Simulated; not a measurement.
# AlGeH2+ (quintet): trial inputs and their diagnosis

2 inputs are run for AlGeH2+ (quintet) as typed; the log has to tell whether the result can be used and what must change.

The runs use an electronic-structure code, Gaussian basis; the settings change from run to run.

23 further runs of the same task are left out: 2 for a known fault of the program, 9 that didn't finish, 12 set aside as unsound or not needed.

## Step 1: What is computed

The geometry is a PBE0/def2-TZVP stationary point (not a proven minimum) of the parent state, kept for this charge and spin. No spin-orbit coupling is included. 

4 atoms, charge 1, spin multiplicity 5.

Atoms are counted from 1 here; the program's logs count them from 0.

Bond lengths: Ge1–Al2 2.591 Å, Ge1–H3 1.715 Å, Al2–H3 1.819 Å, Al2–H4 1.618 Å. Angles: Al2–Ge1–H3 44.4°, Ge1–Al2–H3 41.3°, Ge1–Al2–H4 102.7°, H3–Al2–H4 144.0°, Ge1–H3–Al2 94.3°.

## Step 2: Try 1

File in.yaml:

```yaml
crystal:
  periodic: [false, false, false]
  atoms:
    - {symbol: Ge, position_ang: [0.000000, -0.029427, 0.728639]}
    - {symbol: Al, position_ang: [0.000000, 0.088406, -1.859750]}
    - {symbol: H, position_ang: [0.000000, 1.225864, -0.440379]}
    - {symbol: H, position_ang: [0.000000, -1.471647, -2.287408]}
basis:
  gaussian: {orbitals: cc-pVDZ}
total_charge: 1
magnetization: {spin_polarized: false, initial_magnetization: 4}
correlation: {active_space: {ras: {orbitals: [2, 4, 30], electrons: 5, max_holes: 2, max_particles: 2}, fixed_orbitals: true}}
output: {forces: true}
```

Run with:

```
$ dft run in.yaml --threads 1 --pin off --events-out ev --progress --plain --max-ram 2393MiB
```

Output:

```text
Functional definition: HF
  name "HF"
  cite "Fock, Z. Phys. 61, 126 (1930) doi:10.1007/BF01340294"
  parent pbe
  exchange = exact_x
  correlation = 0
596 factors; integrals over basis functions are off by at most 1.1e-3 eV
mean field evaluation 1: about -63074.2704 eV, gradient 7.0e0 eV
mean field evaluation 2: about -63074.2770 eV, gradient 7.0e0 eV
mean field evaluation 4: about -63075.4098 eV, gradient 2.2e0 eV
mean field evaluation 8: about -63075.6228 eV, gradient 2.9e-1 eV
mean field evaluation 16: about -63073.7694 eV, gradient 4.1e0 eV
mean field -63075.62707223 eV, -2317.9865407089 hartree, gradient 2.8e-6 eV, S^2 6.000000; 2 other end points of the search recorded, 0 dependent functions left out
reference -63075.62707223 eV, -2317.9865407089 hartree; 25, 21 occupied and 30, 34 virtual orbitals, 596 factors
Error: 5 electrons in 36 orbitals form no window around the highest filled level of the reference
```

Wall time 1.3 s (1 thread of Arm Neoverse V1, shared host).

**Diagnosis.** The run stopped with an error. The electron count of the restricted space is wrong. To mend it, count the correlated electrons again.

## Step 3: Try 2

File in.yaml:

```yaml
crystal:
  periodic: [false, false, false]
  atoms:
    - {symbol: Ge, position_ang: [0.000000, -0.029427, 0.728639]}
    - {symbol: Al, position_ang: [0.000000, 0.088406, -1.859750]}
    - {symbol: H, position_ang: [0.000000, 1.225864, -0.440379]}
    - {symbol: H, position_ang: [0.000000, -1.471647, -2.287408]}
basis:
  gaussian: {orbitals: cc-pVDZ, fitting: {mean_field: def2-universal-jkfit}}
total_charge: 1
magnetization: {spin_polarized: false, initial_magnetization: 4}
correlation: {method: ccsd_t, frozen_orbitals: {Ge: 0}}
accuracy: high
scf: {lower_state_search: full}
```

Same command.

Output:

```text
Functional definition: HF
  name "HF"
  cite "Fock, Z. Phys. 61, 126 (1930) doi:10.1007/BF01340294"
  parent pbe
  exchange = exact_x
  correlation = 0
Error: "frozen_orbitals" has no count for Al
```

Wall time 0.03 s (1 thread of Arm Neoverse V1, shared host).

What is wrong: The run was refused. The frozen-orbital counts are incomplete or too large. Fix: leave frozen_orbitals out, or give each element a count that its core has.

## Step 4: How the runs ended

```csv
try,level,ended,cause,time
1,CISD/cc-pVDZ,stopped by an error,the electron count of the restricted space is wrong,1.3 s
2,CCSD(T) on ROHF/cc-pVDZ,refused,the frozen-orbital counts are incomplete or too large,0.03 s
```

1 stopped by an error, 1 refused.
